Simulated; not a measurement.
# AlGaPH+ (doublet): trial inputs and their diagnosis

3 inputs are run for AlGaPH+ (doublet) as typed; the log has to tell whether the result can be used and what must change.

Method: the settings change from run to run; program: unnamed code, Gaussian basis.

19 further runs of the same task are left out: 3 for a known fault of the program, 7 that didn't finish, 9 set aside as unsound or not needed. Runs told in other sessions of the task aren't counted.

## 1. The system

The geometry is a PBE0/def2-TZVP stationary point (not a proven minimum) of the parent state, kept for this charge and spin. No spin-orbit coupling is included. The filled d shell of Ga may be among the frozen orbitals whatever the setting's name suggests.

4 atoms, charge 1, spin multiplicity 2.

Atoms are counted from 1 here; the program's logs count them from 0.

Bond lengths: Al1–P3 2.352 Å, Ga2–P3 2.097 Å, Ga2–H4 1.548 Å. Angles: P3–Ga2–H4 177.0°, Al1–P3–Ga2 94.3°.

## 2. Try 1

in.yaml reads:

```yaml
crystal:
  periodic: [false, false, false]
  atoms:
    - {symbol: Al, position_ang: [0.000000, 0.670524, -2.164434]}
    - {symbol: Ga, position_ang: [0.000000, 0.203913, 1.066985]}
    - {symbol: P, position_ang: [0.000000, -1.078452, -0.592463]}
    - {symbol: H, position_ang: [0.000000, 1.085912, 2.338594]}
basis:
  gaussian: {orbitals: STO-3G}
total_charge: 1
magnetization: {spin_polarized: false, initial_magnetization: 1}
hamiltonian: {xc: pbe}
correlation: {active_space: {window: {electrons: 3, orbitals: 3}}}
```

Command:

```
dft run in.yaml --threads 1 --pin off --events-out ev --progress --plain --max-ram 2393MiB
```

The program printed:

```text
Error: invalid value for `correlation.active_space`: it starts from restricted Hartree–Fock orbitals; set hamiltonian.xc: hf without magnetization.spin_polarized
```

Run time: 0.03 s. Hardware: 1 thread of Arm Neoverse V1, shared host.

**Diagnosis.** The run was refused. An active space is asked on a functional's orbitals. Cure: start from Hartree-Fock.

## 3. Try 2

in.yaml reads:

```yaml
crystal:
  periodic: [false, false, false]
  atoms:
    - {symbol: Al, position_ang: [0.000000, 0.670524, -2.164434]}
    - {symbol: Ga, position_ang: [0.000000, 0.203913, 1.066985]}
    - {symbol: P, position_ang: [0.000000, -1.078452, -0.592463]}
    - {symbol: H, position_ang: [0.000000, 1.085912, 2.338594]}
basis:
  gaussian: {orbitals: cc-pVDZ}
total_charge: 1
magnetization: {spin_polarized: false, initial_magnetization: 1}
correlation: {method: fic_mrcisd_q, electrons: outside_noble_gas, active_space: {window: {electrons: 3, orbitals: 3}, states: [{multiplicity: 2, weights: [1, 1]}], root: 2}}
accuracy: high
```

Launched as before.

The program printed:

```text
Error: the active space averages no state 2, counted from zero
```

Wall time 0.03 s (1 thread of Arm Neoverse V1, shared host).

**Diagnosis.** The run was refused. The root asked for lies beyond the states averaged. Cure: average more states or name a lower root.

## 4. Try 3

in.yaml reads:

```yaml
crystal:
  periodic: [false, false, false]
  atoms:
    - {symbol: Al, position_ang: [0.000000, 0.670524, -2.164434]}
    - {symbol: Ga, position_ang: [0.000000, 0.203913, 1.066985]}
    - {symbol: P, position_ang: [0.000000, -1.078452, -0.592463]}
    - {symbol: H, position_ang: [0.000000, 1.085912, 2.338594]}
basis:
  gaussian: {orbitals: cc-pVDZ}
total_charge: 1
magnetization: {spin_polarized: false, initial_magnetization: 1}
correlation: {active_space: {ras: {orbitals: [10, 1, 38], electrons: 18, max_holes: 2, max_particles: 2}, fixed_orbitals: true}}
accuracy: high
```

Same command.

The program printed:

```text
Functional definition: HF
  name "HF"
  cite "Fock, Z. Phys. 61, 126 (1930) doi:10.1007/BF01340294"
  parent pbe
  exchange = exact_x
  correlation = 0
1439 factors; integrals over basis functions are off by at most 4.4e-9 eV
mean field evaluation 1: about -68194.1027 eV, gradient 2.4e1 eV
mean field evaluation 2: about -68194.1129 eV, gradient 2.4e1 eV
mean field evaluation 4: about -68197.1030 eV, gradient 1.9e0 eV
mean field evaluation 8: about -68197.1938 eV, gradient 1.4e-1 eV
mean field evaluation 16: about -68195.0146 eV, gradient 1.5e1 eV
mean field evaluation 32: about -68197.1783 eV, gradient 1.4e0 eV
mean field -68197.19516360 eV, -2506.2006965430 hartree, gradient 6.2e-8 eV, S^2 0.750000; 5 other end points of the search recorded, 0 dependent functions left out
reference -68197.19516360 eV, -2506.2006965430 hartree; 30, 29 occupied and 38, 39 virtual orbitals, 1439 factors
Error: 18 electrons in 49 orbitals form no window around the highest filled level of the reference
```

Wall time 6.5 s (1 thread of Arm Neoverse V1, shared host).

Diagnosis: The run stopped with an error. The electron count of the restricted space is wrong. Fix: count the correlated electrons again.

## 5. Summary

```tsv
try	level	ended	cause	time
1	CASSCF(3,3)/STO-3G	refused	an active space is asked on a functional's orbitals	0.03 s
2	MRCISD+Q(3,3)/cc-pVDZ	refused	the root asked for lies beyond the states averaged	0.03 s
3	CISD/cc-pVDZ	stopped by an error	the electron count of the restricted space is wrong	6.5 s
```

2 refused, 1 stopped by an error.
